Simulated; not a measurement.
# HfN: stress in a strained cell, part 2 of 2

HfN is deformed so: zz strain of -2 %. What stress and forces result, by LAPW, PAW and all-electron datasets made for the crystal?

DFT PBE; a database cell (COD). «Crystal datasets» are all-electron PAW datasets made for this crystal. Earlier steps stand in the parts before.

### 5 Datasets made for this crystal

input.yaml reads:

```yaml
crystal:
  lattice:
    - [0.0, 2.259, 2.21382]
    - [2.259, 0.0, 2.21382]
    - [2.259, 2.259, 0.0]
  atoms:
    - { symbol: Hf, position: [0.0, 0.0, 0.0] }
    - { symbol: "N", position: [0.5, 0.5, 0.5] }
kpoints:
  mp_grid: { grid: [10, 10, 10] }
scf:
  occupations: { method: fermi_dirac, width: 0.03 }
hamiltonian:
  xc: pbe
  pseudopotentials: { kind: all_electron, datasets: crystal }
output:
  forces: true
  stress: true
  eigenvalues: true
  efg: { contact_densities: true }
```

The run is started by

```sh
$ dft run input.yaml --threads 1 --pin off --max-ram 3072MiB --backend cpu --events-out ev --progress --plain --runs-dir out
```

Output:

```text
hamiltonian.pseudopotentials.datasets: crystal makes datasets for this crystal and solves the spheres of its atoms anew in each pass: cutoff 440.0 eV, the density's 1760.0 eV; for an error of 0.50 meV an atom under PBE, 1.0 meV for the cell; an energy difference from a run of another recipe may be off by several times the error for the cell, under r2SCAN by more, where some 0.1 meV an atom stays at smaller errors; N in spheres of 0.905 Å, 5 of its electrons in bands; Hf in spheres of 1.302 Å, 26 of its electrons in bands
band count auto-derived: 22 (N_el = 31.0; filled up to band 16; 20 by the electrons, moments and atoms)
Hf: output.efg is read without spin–orbit coupling, which moves field gradients at and beside such atoms by some per cent and up to a factor of two; PAW files take it under magnetization.noncollinear and magnetization.spin_orbit
Engine: dft
Pseudopotentials: kind: all_electron
Pseudopotential: Hf, paw, valence charge 26, recommended cutoff 440 eV (normal), Koelling and Harmon's equation, gaussian nucleus
Pseudopotential: N, paw, valence charge 5, recommended cutoff 440 eV (normal), Koelling and Harmon's equation, gaussian nucleus
Functional definition: PBE
  parameter kappa = 0.804
  parameter beta = 0.06672455060314922
  exchange = pbe_x(kappa = kappa, mu = beta*pi^2/3)
  correlation = pbe_c(beta = beta)
Crystal: 2 atoms, lattice volume = 22.595 Å³
Basis set: ecut = 440 eV, 499 PW (Γ), exchange–correlation on 48×48×48 points (8 copies of the dense FFT grid, shifted against one another)
Bands: 22, of which v1, the nominal top of the filled ones, is band 16 counted from 1 (15 counted from 0)
Symmetry: 16 space group operations
Space group: I4/mmm (ITA 139), of the structure as read, at distance tolerance 2.8e-5 Å
k-points: 102 of 1000
Non-local potential: Hf, projectors of the file, l = 0: 2, l = 1: 2, l = 2: 1, l = 3: 2
Non-local potential: N, projectors of the file, l = 0: 1, l = 1: 2
PAW form: soft (Blöchl's): semilocal exchange-correlation on the pseudo side does not see the compensation charge
PAW one-centre angular grid: Hf, 590 points (default); XC on its mesh's 1805 points in the sphere
PAW one-centre angular grid: N, 110 points (default); XC on its mesh's 1923 points in the sphere
Initial density: superposition of atomic densities (neutral atoms: chi_scale 0, normalization atom)
Initial wavefunctions: pseudopotential atomic-orbital guess
Functional: x = pbe(κ = 0.804, μ = 0.2195149727645171), c = pbe(β = 0.06672455060314922)
iter 1 solved again at ethr=2.53e-2 eV; its pass at ethr=1.00e-1 eV (dr2=7.83e0 eV) is discarded
SCF iter   1: F=—  HF=-411745.526969 eV  |F-HF|=—  |Δ(HF+E_count)|=         —  Δρ=1.66e-1  dr2=7.55e0  ethr=2.53e-2  ⟨swp⟩=2.0  Hψ=11378  notcnv=0
preconditioner: auto → none  [insulator: Δε(μ)=0.077 eV  Ē_g=20.542 eV  σ=0.030 eV  W_gap=0.51  n_scr=14 (ndim 8)  ℏωp=42.1 eV  f_vac=0.000  D(μ)=0.30/eV (n_scr^D=0)  ε∞_Penn≈5.2]
SCF iter   2: F=—  HF=-411744.514436 eV  |F-HF|=—  |Δ(HF+E_count)|=    1.01e0  Δρ=1.35e-1  dr2=3.65e0  ethr=2.43e-2  ⟨swp⟩=3.1  Hψ=5579  notcnv=0
iter 3 solved again at ethr=2.13e-4 eV; its pass at ethr=1.18e-2 eV (dr2=6.62e-2 eV) is discarded
SCF iter   3: F=—  HF=-411743.651027 eV  |F-HF|=—  |Δ(HF+E_count)|=   8.63e-1  Δρ=1.92e-2  dr2=6.65e-2  ethr=2.13e-4  ⟨swp⟩=2.0  Hψ=9544  notcnv=0
SCF iter   4: F=—  HF=-411743.656542 eV  |F-HF|=—  |Δ(HF+E_count)|=   5.52e-3  Δρ=6.32e-3  dr2=9.32e-3  ethr=2.13e-4  ⟨swp⟩=3.0  Hψ=5353  notcnv=0
SCF iter   5: F=—  HF=-411743.652349 eV  |F-HF|=—  |Δ(HF+E_count)|=   4.19e-3  Δρ=1.67e-3  dr2=8.17e-4  ethr=3.01e-5  ⟨swp⟩=3.0  Hψ=6800  notcnv=0
SCF iter   6: F=—  HF=-411743.653364 eV  |F-HF|=—  |Δ(HF+E_count)|=   1.01e-3  Δρ=1.64e-3  dr2=8.87e-4  ethr=2.64e-6  ⟨swp⟩=3.0  Hψ=5041  notcnv=0
SCF iter   7: F=—  HF=-411743.653132 eV  |F-HF|=—  |Δ(HF+E_count)|=   2.32e-4  Δρ=1.25e-4  dr2=2.43e-6  ethr=2.64e-6  ⟨swp⟩=2.7  Hψ=4018  notcnv=0
SCF iter   8: F=—  HF=-411743.653075 eV  |F-HF|=—  |Δ(HF+E_count)|=   5.66e-5  Δρ=1.20e-4  dr2=4.53e-6  ethr=7.83e-9  ⟨swp⟩=3.0  Hψ=5941  notcnv=0
SCF iter   9: F=—  HF=-411743.653074 eV  |F-HF|=—  |Δ(HF+E_count)|=   1.37e-6  Δρ=1.97e-5  dr2=1.15e-7  ethr=7.83e-9  ⟨swp⟩=3.0  Hψ=4143  notcnv=0
SCF iter  10: F=-411743.653074 eV  HF=-411743.653074 eV  |F-HF|=1.16e-10  |Δ(HF+E_count)|=   3.56e-8  Δρ=1.29e-6  dr2=2.36e-10  ethr=3.72e-10  ⟨swp⟩=3.0  Hψ=4052  notcnv=0
SCF 1 converged in 10 iterations: F = -411743.653074 eV  dr2 = 2.36e-10
  Residual-converged pass: ⟨swp⟩=3.0  Hψ=4323  notcnv=0  max |occ|·‖R‖ = 5.2e-6 eV (tolerance 5.3e-6 eV)  dr2=2.50e-10  dr2_onsite=1.72e-10  max |Δocc| = 6.4e-10
SCF converged after 10 iterations
Free energy (F): -411743.653074 eV
Harris-Foulkes:  -411743.653074 eV  (|F-HF|=1.16e-10)
Internal energy: -411743.650743 eV  (E = F + TS)
E sigma→0 (E₀):  -411743.651908 eV
Entropy (-TS):   -0.002331 eV (-1.166 meV/atom)
Past the cutoff: the bands carry plane waves up to 1.75 times it, of which those up to 1.5 times it add -0.000305 eV an atom, each by itself; the spheres take 0.000167 eV an atom off the energy for waves past 1.75 times it
By the cutoff:   a pressure is off by up to 0.007 GPa (1.2 times the spheres' own share and the shells' term, over an atom's volume, and 0.004 GPa: a bound that held against runs at twice the plane waves)
Past the cutoffs: a stress includes 0.0023 GPa for waves and charges beyond them, in addition to the slope of what the spheres take
In the spheres:  the bands' charges fall short by 1.1e-6 e at most (sound up to 1e-3)
Fermi energy:    24.800471 eV
--- Per-component energies (eV) ---
  The terms above E_closure are by the made datasets' own strengths, without shells solved beside the bands.
--- Forces (eV/Å), atoms counted from 1 ---
  atom   1  Hf    -0.00000000     0.00000000    -0.00000000
  atom   2  N      0.00000000    -0.00000000     0.00000000
  max |Σ_I F_I| component: 5.52e-30 eV/Å
--- Stress (GPa, compression-positive) ---
        8.394656       0.000000       0.000000
        0.000000       8.394656      -0.000000
        0.000000       0.000000      18.613606
  P = ⅓ Tr σ = 11.8010 GPa (118.010 kbar)
--- PAW observables at the nuclei: V_zz in 10²¹ V/m², potentials from the cell's mean, atoms counted from 1 ---
  atom   1  Hf V_zz =    -9.357974   η = 0.0000   by run symmetry: allowed
            electrostatic potential = -14187.399916 V   contact ρ = 7525137.687487 e/Å³
  atom   2  N  V_zz =    -0.719175   η = 0.0000   by run symmetry: allowed
            electrostatic potential = -528.806505 V   contact ρ = 1414.448628 e/Å³
--- Band table (eV; the first three rows and the last of 102) ---
  k-point 0: bands = ["-37.9219", "-6.3230", "-6.3230", "-6.3035", "7.1010", "12.1360", "12.1360", "12.1455", "12.1755", "12.2816", "12.2816", "12.2839", "21.7531", "21.7531", "21.8681", "24.2965", "24.2965", "24.5242", "26.4021", "26.5940"]
  k-point 1: bands = ["-37.9155", "-6.4259", "-6.3333", "-6.3170", "7.3339", "12.1398", "12.1450", "12.1530", "12.1809", "12.2745", "12.2752", "12.2829", "20.8437", "21.1744", "21.2596", "24.5926", "24.6529", "24.8063", "27.1393", "27.3454"]
  k-point 2: bands = ["-37.8987", "-6.6993", "-6.3603", "-6.3369", "7.9531", "12.1552", "12.1695", "12.1764", "12.1963", "12.2557", "12.2572", "12.2837", "19.1502", "20.1318", "20.1961", "25.0425", "25.5225", "25.5858", "28.6708", "29.0308"]
  k-point 101: bands = ["-37.8284", "-7.1629", "-6.6753", "-6.6753", "8.1855", "12.1840", "12.1840", "12.2047", "12.2378", "12.2466", "12.2466", "12.2610", "19.4592", "20.7911", "21.0263", "21.0263", "28.9492", "30.4188", "30.4188", "30.5441"]
```

Wall time 10 s (1 thread of Intel Xeon 6975P-C (Granite Rapids), shared host); peak memory 0.62 GiB.

This run gives: pressure 11.80 GPa; no gap; Vzz Hf1 -9.36 (η = 0.00), N2 -0.72 (η = 0.00) (10²¹ V/m²).

### 6 Stress and forces compared

Stress (GPa, compression positive):

```csv
method,xx,yy,zz,yz,xz,xy
LAPW,8.40,8.40,18.62,0.00,0.00,0.00
PAW,8.33,8.33,18.54,0.00,0.00,0.00
crystal datasets,8.39,8.39,18.61,0.00,0.00,0.00
```

| method | pressure (GPa) | Vzz Hf1 (10²¹ V/m²) | Vzz N2 (10²¹ V/m²) | SCF cycles, all passes |
| --- | --- | --- | --- | --- |
| LAPW | 11.80 | – | – | 8 |
| PAW | 11.73 | -9.48 | -0.72 | 6 |
| crystal datasets | 11.80 | -9.36 | -0.72 | 10 |

### 7 Results

This closing draws on all 2 parts.

```
                                 quantity                                              value
                                 pressure  LAPW 11.80, PAW 11.73, crystal datasets 11.80 GPa
largest shear or deviatoric stress (LAPW)                                           6.81 GPa
```

What this shows: The largest part of the stress beyond the pressure is 6.81 GPa in size, in the zz component; the atoms are carried along and not relaxed. No run of the undeformed cell stands beside it, so the pressure holds what the given cell had before the change. PAW: stress within 0.07 GPa of LAPW. Crystal datasets: stress within 0.01 GPa of LAPW. Spin-orbit coupling is left out, though the cell holds Hf; in elements this heavy it can shift bands and gaps by tenths of an eV. 
